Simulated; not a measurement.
# GeN+ (singlet): one geometry, many settings at distance Ge1–N2 = 1.548 Å

What do other methods and options give for GeN+ (singlet) at this geometry, and how long do they take?

Computed with an electronic-structure code, Gaussian basis. Level: the settings change from run to run.

30 further runs of the same task are left out: 6 for a known fault of the program, 22 that didn't finish, 2 set aside as unsound or not needed. Runs told in other sessions of the task aren't counted.

## Step 1: What is computed

The geometry derives from a PBE0/def2-TZVP stationary point (not a proven minimum). One bond is set to the value named and the two fragments are kept rigid. No spin-orbit coupling is included. The filled d shell of Ge may be among the frozen orbitals whatever the setting's name suggests.

2 atoms, charge 1, spin multiplicity 1.

Atoms are counted from 1 here; the program's logs count them from 0.

Bond lengths: Ge1–N2 1.548 Å.

## Step 2: BCCD(T) on RHF/def2-mTZVP

Contents of in.yaml:

```yaml
crystal:
  periodic: [false, false, false]
  atoms:
    - {symbol: Ge, position_ang: [0.000000, 0.000000, 0.000000]}
    - {symbol: N, position_ang: [0.000000, 0.000000, 1.548000]}
basis:
  gaussian: {orbitals: def2-mTZVP}
total_charge: 1
magnetization: {spin_polarized: false}
correlation: {method: bccd_t, electrons: outside_noble_gas, diis_vectors: 4}
scf: {lower_state_search: full}
output: {forces: true}
```

Started as:

```bash
> dft run in.yaml --threads 1 --pin off --events-out ev --progress --plain --max-ram 2393MiB
```

Log:

```text
Functional definition: HF
  name "HF"
  cite "Fock, Z. Phys. 61, 126 (1930) doi:10.1007/BF01340294"
  parent pbe
  exchange = exact_x
  correlation = 0
493 factors; integrals over basis functions are off by at most 1.2e-3 eV
mean field evaluation 1: about -57921.4476 eV, gradient 8.5e1 eV
mean field evaluation 2: about -57921.4503 eV, gradient 8.5e1 eV
mean field evaluation 4: about -57939.6003 eV, gradient 1.4e1 eV
mean field evaluation 8: about -57940.8478 eV, gradient 5.3e-1 eV
mean field evaluation 16: about -57940.8996 eV, gradient 1.2e0 eV
mean field evaluation 32: about -57940.4520 eV, gradient 4.9e0 eV
mean field evaluation 64: about -57935.9719 eV, gradient 2.7e1 eV
mean field evaluation 96: about -57940.9548 eV, gradient 3.0e-1 eV
mean field evaluation 128: about -57941.0502 eV, gradient 1.3e-6 eV
mean field evaluation 160: about -57941.0502 eV, gradient 3.2e-4 eV
mean field evaluation 192: about -57928.5810 eV, gradient 1.3e-1 eV
mean field evaluation 224: about -57927.1286 eV, gradient 1.4e1 eV
mean field evaluation 256: about -57920.2418 eV, gradient 2.4e-1 eV
mean field evaluation 288: about -57934.2608 eV, gradient 4.6e1 eV
mean field -57941.05021639 eV, -2129.2943215978 hartree, gradient 1.3e-6 eV, S^2 0.000000; 11 other end points of the search recorded, 0 dependent functions left out; unrestricted orbitals would lower it
mean field evaluation 320: about -57941.3478 eV, gradient 1.0e1 eV
mean field evaluation 352: about -57940.9426 eV, gradient 1.4e-6 eV
mean field evaluation 384: about -57941.3748 eV, gradient 2.7e0 eV
mean field evaluation 416: about -57942.9062 eV, gradient 4.3e-1 eV
mean field evaluation 448: about -57942.7570 eV, gradient 2.2e0 eV
mean field evaluation 480: about -57942.8587 eV, gradient 3.2e-1 eV
mean field evaluation 512: about -57942.6707 eV, gradient 3.3e-2 eV
mean field evaluation 544: about -57942.8618 eV, gradient 8.6e-2 eV
mean field evaluation 576: about -57941.9091 eV, gradient 6.2e0 eV
mean field evaluation 608: about -57941.0502 eV, gradient 8.0e-3 eV
mean field evaluation 640: about -57941.0502 eV, gradient 4.5e-5 eV
determinant -57941.05021639 eV, -2129.2943215978 hartree, with singles and doubles -57947.45779126 eV, -2129.5297956312 hartree
determinant -57940.94262262 eV, -2129.2903675997 hartree, with singles and doubles -57946.57750789 eV, -2129.4974458140 hartree
determinant -57940.94262262 eV, -2129.2903675997 hartree, with singles and doubles -57946.57751474 eV, -2129.4974460658 hartree
determinant -57940.85041892 eV, -2129.2869791762 hartree, with singles and doubles -57948.17995626 eV, -2129.5563347056 hartree
determinant -57940.94262262 eV, -2129.2903675997 hartree, with singles and doubles -57946.61432115 eV, -2129.4987986762 hartree
determinant -57940.85041892 eV, -2129.2869791762 hartree, with singles and doubles -57948.19031864 eV, -2129.5567155160 hartree
unrestricted determinant -57942.96661850 eV, -2129.3647480766 hartree, S^2 1.1525
15 core orbitals not correlated: weight in the atoms' cores, before any rotation towards them, 0.991 or more for the frozen orbitals, at most 0.008 for the correlated occupied ones
reference -57940.85041892 eV, -2129.2869791762 hartree; 4, 4 occupied and 36, 36 virtual orbitals, 493 factors
second order -6.44532776 eV of doubles, -0.00000000 eV of singles
cycle   1  -6.91907239 eV  change    4.2e-1 eV  update   7.4e-2
cycle   2  -7.15531187 eV  change   -2.4e-1 eV  update   4.1e-2
cycle   3  -7.18126227 eV  change   -2.6e-2 eV  update   1.1e-2
cycle   4  -7.16487035 eV  change    1.6e-2 eV  update   5.9e-3
cycle   5  -7.16120663 eV  change    3.7e-3 eV  update   3.4e-3
cycle   6  -7.16415805 eV  change   -3.0e-3 eV  update   1.9e-3
cycle   7  -7.15872717 eV  change    5.4e-3 eV  update   9.3e-4
cycle   8  -7.16048347 eV  change   -1.8e-3 eV  update   3.7e-4
cycle   9  -7.15975131 eV  change    7.3e-4 eV  update   2.1e-4
cycle  10  -7.15927171 eV  change    4.8e-4 eV  update   8.5e-5
cycle  11  -7.15928718 eV  change   -1.5e-5 eV  update   3.5e-5
cycle  12  -7.15923176 eV  change    5.5e-5 eV  update   1.5e-5
cycle  13  -7.15921064 eV  change    2.1e-5 eV  update   6.6e-6
cycle  14  -7.15922042 eV  change   -9.8e-6 eV  update   3.4e-6
cycle  15  -7.15921184 eV  change    8.6e-6 eV  update   2.1e-6
cycle  16  -7.15921245 eV  change   -6.0e-7 eV  update   1.5e-6
cycle  17  -7.15921234 eV  change    1.1e-7 eV  update   9.1e-7
perturbative correction -0.71001592 eV, -0.0260926039 hartree
WARN: the results are in doubt because among natural orbitals full CI differs from the method by -0.094 eV
the calculation of the forces begins
Total energy: -57948.71964717 eV, -2129.5761679807 hartree
Atom 0 at     0.000000     0.000000     0.000000 Å, force    -0.000001     0.000000    -6.907459 eV/Å
Atom 1 at     0.000000     0.000000     1.548000 Å, force     0.000001    -0.000000     6.907459 eV/Å
Dipole moment:     0.000000    -0.000000    -0.532037 e Å
In doubt: among natural orbitals full CI differs from the method by -0.094 eV
```

Wall time 7 s (1 thread of Intel Xeon 6975P-C, shared host).

From the report: correlation -7.8692 eV; largest double amplitude 0.20. Mind the lines of doubt at the end of the log.

## Step 3: CCSD on RHF/def2-TZVP

Contents of in.yaml:

```yaml
crystal:
  periodic: [false, false, false]
  atoms:
    - {symbol: Ge, position_ang: [0.000000, 0.000000, 0.000000]}
    - {symbol: N, position_ang: [0.000000, 0.000000, 1.548000]}
basis:
  gaussian: {orbitals: def2-TZVP}
total_charge: 1
magnetization: {spin_polarized: false}
correlation: {method: ccsd, electrons: valence}
```

Same command.

Log:

```text
Functional definition: HF
  name "HF"
  cite "Fock, Z. Phys. 61, 126 (1930) doi:10.1007/BF01340294"
  parent pbe
  exchange = exact_x
  correlation = 0
522 factors; integrals over basis functions are off by at most 8.8e-4 eV
mean field evaluation 1: about -57921.6265 eV, gradient 8.6e1 eV
mean field evaluation 2: about -57921.7433 eV, gradient 8.6e1 eV
mean field evaluation 4: about -57939.8063 eV, gradient 1.4e1 eV
mean field evaluation 8: about -57941.0920 eV, gradient 5.3e-1 eV
mean field evaluation 16: about -57941.1083 eV, gradient 6.7e-7 eV
mean field evaluation 32: about -57869.7262 eV, gradient 1.4e2 eV
mean field evaluation 64: about -57938.7980 eV, gradient 2.7e1 eV
mean field evaluation 96: about -57941.1906 eV, gradient 1.5e0 eV
mean field evaluation 128: about -57928.3682 eV, gradient 5.5e1 eV
mean field evaluation 160: about -57941.2824 eV, gradient 3.5e-6 eV
mean field evaluation 192: about -57941.2819 eV, gradient 3.7e-2 eV
mean field evaluation 224: about -57941.1462 eV, gradient 9.4e-1 eV
mean field evaluation 256: about -57928.8282 eV, gradient 1.1e-1 eV
mean field evaluation 288: about -57923.2107 eV, gradient 3.0e0 eV
mean field evaluation 320: about -57920.4917 eV, gradient 8.8e-4 eV
mean field evaluation 352: about -57929.3046 eV, gradient 3.2e1 eV
mean field evaluation 384: about -57941.1473 eV, gradient 8.2e-6 eV
mean field -57941.28235691 eV, -2129.3028526048 hartree, gradient 3.5e-6 eV, S^2 0.000000; 11 other end points of the search recorded, 0 dependent functions left out; unrestricted orbitals would lower it
mean field evaluation 416: about -57941.1083 eV, gradient 2.7e-3 eV
mean field evaluation 448: about -57941.2289 eV, gradient 1.3e0 eV
mean field evaluation 480: about -57940.6942 eV, gradient 3.4e0 eV
mean field evaluation 512: about -57943.2368 eV, gradient 2.2e-1 eV
mean field evaluation 544: about -57943.2342 eV, gradient 5.7e-1 eV
mean field evaluation 576: about -57937.4667 eV, gradient 9.4e0 eV
mean field evaluation 608: about -57943.1212 eV, gradient 8.3e-1 eV
mean field evaluation 640: about -57941.2813 eV, gradient 5.5e-2 eV
mean field evaluation 672: about -57941.2814 eV, gradient 5.3e-2 eV
determinant -57941.28235691 eV, -2129.3028526048 hartree, with singles and doubles -57951.99379295 eV, -2129.6964906185 hartree
determinant -57941.14727988 eV, -2129.2978886155 hartree, with singles and doubles -57951.04798408 eV, -2129.6617327837 hartree
determinant -57941.10833302 eV, -2129.2964573447 hartree, with singles and doubles -57952.62305852 eV, -2129.7196157019 hartree
unrestricted determinant -57943.23722891 eV, -2129.3746928256 hartree, S^2 1.1551
10 core orbitals not correlated: weight in the atoms' cores, before any rotation towards them, 1.000 or more for the frozen orbitals, at most 0.000 for the correlated occupied ones
reference -57941.10833302 eV, -2129.2964573447 hartree; 9, 9 occupied and 60, 60 virtual orbitals, 522 factors
second order -10.91418965 eV of doubles, -0.00000000 eV of singles
cycle   1  -11.42255733 eV  change   -4.7e-1 eV  update   3.5e-2
cycle   2  -11.45516004 eV  change   -3.3e-2 eV  update   9.7e-3
cycle   3  -11.44832019 eV  change    6.8e-3 eV  update   5.4e-3
cycle   4  -11.45486625 eV  change   -6.5e-3 eV  update   1.9e-3
cycle   5  -11.45595859 eV  change   -1.1e-3 eV  update   1.2e-3
cycle   6  -11.45945183 eV  change   -3.5e-3 eV  update   6.0e-4
cycle   7  -11.46006799 eV  change   -6.2e-4 eV  update   1.9e-4
cycle   8  -11.46040053 eV  change   -3.3e-4 eV  update   9.3e-5
cycle   9  -11.46044249 eV  change   -4.2e-5 eV  update   5.0e-5
cycle  10  -11.46043966 eV  change    2.8e-6 eV  update   2.7e-5
cycle  11  -11.46044572 eV  change   -6.1e-6 eV  update   1.6e-5
WARN: the results are in doubt because among natural orbitals full CI differs from the method by -0.258 eV
Total energy: -57952.56877874 eV, -2129.7176209566 hartree
In doubt: among natural orbitals full CI differs from the method by -0.258 eV
```

It took 9.5 s on 1 thread of Intel Xeon 6975P-C, shared host.

From the report: correlation -11.4604 eV; T1 0.059; largest double amplitude 0.18. Mind the lines of doubt at the end of the log.

## Step 4: CASSCF(2,8)/6-31G

Contents of in.yaml:

```yaml
crystal:
  periodic: [false, false, false]
  atoms:
    - {symbol: Ge, position_ang: [0.000000, 0.000000, 0.000000]}
    - {symbol: N, position_ang: [0.000000, 0.000000, 1.548000]}
basis:
  gaussian: {orbitals: 6-31G}
total_charge: 1
correlation: {active_space: {window: {electrons: 2, orbitals: 8}, states: [{multiplicity: 1, weights: [1, 1]}, {multiplicity: 3, weights: [1]}]}}
accuracy: high
```

Launched as before.

Log:

```text
Functional definition: HF
  name "HF"
  cite "Fock, Z. Phys. 61, 126 (1930) doi:10.1007/BF01340294"
  parent pbe
  exchange = exact_x
  correlation = 0
644 factors; integrals over basis functions are off by at most 4.6e-9 eV
mean field evaluation 1: about -57910.9363 eV, gradient 8.1e1 eV
mean field evaluation 2: about -57911.0424 eV, gradient 8.1e1 eV
mean field evaluation 4: about -57929.7130 eV, gradient 1.0e1 eV
mean field evaluation 8: about -57930.6997 eV, gradient 5.5e-1 eV
mean field evaluation 16: about -57930.7355 eV, gradient 2.5e-4 eV
mean field evaluation 32: about -57930.2734 eV, gradient 1.7e-8 eV
mean field evaluation 64: about -57930.7226 eV, gradient 4.6e-1 eV
mean field evaluation 96: about -57930.2734 eV, gradient 1.8e-1 eV
mean field evaluation 128: about -57930.2734 eV, gradient 3.8e-8 eV
mean field -57930.73548318 eV, -2128.9152621441 hartree, gradient 9.5e-8 eV, S^2 0.000000; 10 other end points of the search recorded, 0 dependent functions left out
reference -57930.73548318 eV, -2128.9152621441 hartree; 19, 19 occupied and 19, 19 virtual orbitals, 644 factors
state -57931.58337608 eV, -2128.9464216334 hartree
state -57931.58044682 eV, -2128.9463139850 hartree
state -57933.10432956 eV, -2129.0023156429 hartree
Total energy: -57932.08938415 eV, -2128.9650170871 hartree
```

It took 8 s on 1 thread of Intel Xeon 6975P-C, shared host.

From the report: 64 determinants; active occupations (of the averaged states) 1.13, 0.85, 0.01, 0.00, 0.00, 0.00, 0.00, 0.00.

## Step 5: BCCD on RHF/def2-SVPD

Contents of in.yaml:

```yaml
crystal:
  periodic: [false, false, false]
  atoms:
    - {symbol: Ge, position_ang: [0.000000, 0.000000, 0.000000]}
    - {symbol: N, position_ang: [0.000000, 0.000000, 1.548000]}
basis:
  gaussian: {orbitals: def2-SVPD, point_charges: [{charge: -0.50, position_ang: [4.902, -0.111, 0.246]}]}
total_charge: 1
magnetization: {spin_polarized: false}
correlation: {method: bccd, electrons: outside_noble_gas}
output: {forces: true}
```

Same command.

Log:

```text
Functional definition: HF
  name "HF"
  cite "Fock, Z. Phys. 61, 126 (1930) doi:10.1007/BF01340294"
  parent pbe
  exchange = exact_x
  correlation = 0
565 factors; integrals over basis functions are off by at most 1.2e-3 eV
mean field evaluation 1: about -57914.5193 eV, gradient 8.0e1 eV
mean field evaluation 2: about -57914.6661 eV, gradient 8.0e1 eV
mean field evaluation 4: about -57932.4206 eV, gradient 9.6e0 eV
mean field evaluation 8: about -57933.4146 eV, gradient 6.0e-1 eV
mean field evaluation 16: about -57933.4274 eV, gradient 2.6e-1 eV
mean field evaluation 32: about -57932.9924 eV, gradient 4.8e0 eV
mean field evaluation 64: about -57933.4925 eV, gradient 1.2e0 eV
mean field evaluation 96: about -57933.6240 eV, gradient 3.0e-1 eV
mean field evaluation 128: about -57933.7295 eV, gradient 4.7e-1 eV
mean field evaluation 160: about -57933.4052 eV, gradient 4.6e0 eV
mean field evaluation 192: about -57933.7727 eV, gradient 1.8e-1 eV
mean field evaluation 224: about -57933.5133 eV, gradient 1.7e0 eV
mean field evaluation 256: about -57933.6177 eV, gradient 1.7e-3 eV
mean field evaluation 288: about -57933.5176 eV, gradient 5.9e-1 eV
mean field evaluation 320: about -57921.2336 eV, gradient 3.1e-1 eV
mean field evaluation 352: about -57921.0345 eV, gradient 4.9e-3 eV
mean field evaluation 384: about -57915.8017 eV, gradient 1.3e-2 eV
mean field evaluation 416: about -57931.2383 eV, gradient 2.4e1 eV
mean field evaluation 448: about -57933.6247 eV, gradient 3.0e0 eV
mean field -57933.78729437 eV, -2129.0274141367 hartree, gradient 2.8e-6 eV, S^2 0.000000; 15 other end points of the search recorded, 0 dependent functions left out; unrestricted orbitals would lower it
mean field evaluation 480: about -57935.5919 eV, gradient 9.2e-3 eV
mean field evaluation 512: about -57933.5832 eV, gradient 1.5e-6 eV
mean field evaluation 544: about -57935.5942 eV, gradient 3.4e-4 eV
mean field evaluation 576: about -57933.4272 eV, gradient 6.6e-4 eV
mean field evaluation 608: about -57935.5938 eV, gradient 3.2e-2 eV
mean field evaluation 640: about -57933.0901 eV, gradient 4.9e0 eV
mean field evaluation 672: about -57935.4478 eV, gradient 8.1e-3 eV
mean field evaluation 704: about -57935.5931 eV, gradient 3.9e-2 eV
mean field evaluation 736: about -57928.2105 eV, gradient 1.5e0 eV
mean field evaluation 768: about -57935.5942 eV, gradient 8.1e-3 eV
determinant -57933.78729437 eV, -2129.0274141367 hartree, with singles and doubles -57940.10305210 eV, -2129.2595139522 hartree
determinant -57933.61772315 eV, -2129.0211825093 hartree, with singles and doubles -57939.77053870 eV, -2129.2472943103 hartree
determinant -57933.58319159 eV, -2129.0199134977 hartree, with singles and doubles -57939.09192899 eV, -2129.2223558634 hartree
determinant -57933.54071967 eV, -2129.0183526834 hartree, with singles and doubles -57939.07431076 eV, -2129.2217084052 hartree
determinant -57933.42718672 eV, -2129.0141804246 hartree, with singles and doubles -57940.74772754 eV, -2129.2832053376 hartree
determinant -57933.58319159 eV, -2129.0199134977 hartree, with singles and doubles -57939.17099884 eV, -2129.2252616269 hartree
determinant -57933.42718672 eV, -2129.0141804246 hartree, with singles and doubles -57940.75340853 eV, -2129.2834141104 hartree
unrestricted determinant -57935.59424197 eV, -2129.0938182363 hartree, S^2 1.1545
15 core orbitals not correlated: weight in the atoms' cores, before any rotation towards them, 0.991 or more for the frozen orbitals, at most 0.008 for the correlated occupied ones
reference -57933.42718672 eV, -2129.0141804246 hartree; 4, 4 occupied and 39, 39 virtual orbitals, 565 factors
second order -6.34779022 eV of doubles, -0.00000000 eV of singles
cycle   1  -6.82871048 eV  change    5.0e-1 eV  update   9.6e-2
cycle   2  -7.15582299 eV  change   -3.3e-1 eV  update   5.1e-2
cycle   3  -7.17962653 eV  change   -2.4e-2 eV  update   1.4e-2
cycle   4  -7.15641628 eV  change    2.3e-2 eV  update   7.0e-3
cycle   5  -7.14884564 eV  change    7.6e-3 eV  update   4.1e-3
cycle   6  -7.15012093 eV  change   -1.3e-3 eV  update   2.4e-3
cycle   7  -7.14893190 eV  change    1.2e-3 eV  update   1.2e-3
cycle   8  -7.14789255 eV  change    1.0e-3 eV  update   7.8e-4
cycle   9  -7.14760695 eV  change    2.9e-4 eV  update   6.6e-4
cycle  10  -7.14757639 eV  change    3.1e-5 eV  update   5.3e-4
cycle  11  -7.14821766 eV  change   -6.4e-4 eV  update   3.5e-4
cycle  12  -7.14811428 eV  change    1.0e-4 eV  update   1.8e-4
cycle  13  -7.14822768 eV  change   -1.1e-4 eV  update   8.8e-5
cycle  14  -7.14814873 eV  change    7.9e-5 eV  update   3.9e-5
cycle  15  -7.14815140 eV  change   -2.7e-6 eV  update   2.1e-5
cycle  16  -7.14815743 eV  change   -6.0e-6 eV  update   9.0e-6
cycle  17  -7.14815393 eV  change    3.5e-6 eV  update   4.6e-6
cycle  18  -7.14815626 eV  change   -2.3e-6 eV  update   2.8e-6
cycle  19  -7.14815804 eV  change   -1.8e-6 eV  update   1.5e-6
cycle  20  -7.14815859 eV  change   -5.4e-7 eV  update   7.3e-7
WARN: the results are in doubt because among natural orbitals full CI differs from the method by -0.384 eV
the calculation of the forces begins
Total energy: -57940.57534531 eV, -2129.2768704075 hartree
Atom 0 at     0.000000     0.000000     0.000000 Å, force     0.373392    -0.008453    -6.365689 eV/Å
Atom 1 at     0.000000     0.000000     1.548000 Å, force    -0.076317     0.001726     6.404697 eV/Å
Dipole moment:     0.079328    -0.001794    -0.585218 e Å
In doubt: among natural orbitals full CI differs from the method by -0.384 eV
```

It took 10 s on 1 thread of Intel Xeon 6975P-C, shared host.

From the report: correlation -7.1482 eV; largest double amplitude 0.21. Mind the lines of doubt at the end of the log.

## Step 6: FCI/STO-3G

Contents of in.yaml:

```yaml
crystal:
  periodic: [false, false, false]
  atoms:
    - {symbol: Ge, position_ang: [0.000000, 0.000000, 0.000000]}
    - {symbol: N, position_ang: [0.000000, 0.000000, 1.548000]}
basis:
  gaussian: {orbitals: STO-3G, point_charges: [{charge: -0.50, position_ang: [4.388, -0.753, 0.494]}]}
total_charge: 1
correlation: {method: fci, electrons: valence}
scf: {lower_state_search: off}
output: {forces: true}
```

Same command.

Log:

```text
Functional definition: HF
  name "HF"
  cite "Fock, Z. Phys. 61, 126 (1930) doi:10.1007/BF01340294"
  parent pbe
  exchange = exact_x
  correlation = 0
these checks for a lower state are left out or cut short: starts, cluster_reference, orbital_swaps, neighbouring_geometries, increment
299 factors; integrals over basis functions are off by at most 3.4e-8 eV
mean field evaluation 1: about -57265.0288 eV, gradient 6.2e1 eV
mean field evaluation 2: about -57265.0476 eV, gradient 6.2e1 eV
mean field evaluation 4: about -57282.7706 eV, gradient 1.4e1 eV
mean field evaluation 8: about -57283.8202 eV, gradient 2.4e-1 eV
mean field evaluation 16: about -57283.8619 eV, gradient 1.3e-3 eV
mean field -57283.86185568 eV, -2105.1430948002 hartree, gradient 7.9e-6 eV, S^2 0.000000; 0 other end points of the search recorded, 0 dependent functions left out; unrestricted orbitals would lower it
10 core orbitals not correlated: weight in the atoms' cores, before any rotation towards them, 1.000 or more for the frozen orbitals, at most 0.000 for the correlated occupied ones
reference -57283.86185568 eV, -2105.1430948002 hartree; 9, 9 occupied and 4, 4 virtual orbitals, 299 factors
state -57289.40813621 eV, -2105.3469168502 hartree
the calculation of the forces begins
Total energy: -57289.40813621 eV, -2105.3469168502 hartree
Atom 0 at     0.000000     0.000000     0.000000 Å, force     0.357951    -0.061426     3.434956 eV/Å
Atom 1 at     0.000000     0.000000     1.548000 Å, force    -0.015440     0.002649    -3.390949 eV/Å
Dipole moment:     0.031518    -0.005409    -0.291652 e Å
Checks for a lower state left out: starts, cluster_reference, orbital_swaps, neighbouring_geometries, increment
```

Wall time 2 s (1 thread of Intel Xeon 6975P-C, shared host).

From the report: 511,225 determinants.

(Continued in part 2 of 2.)
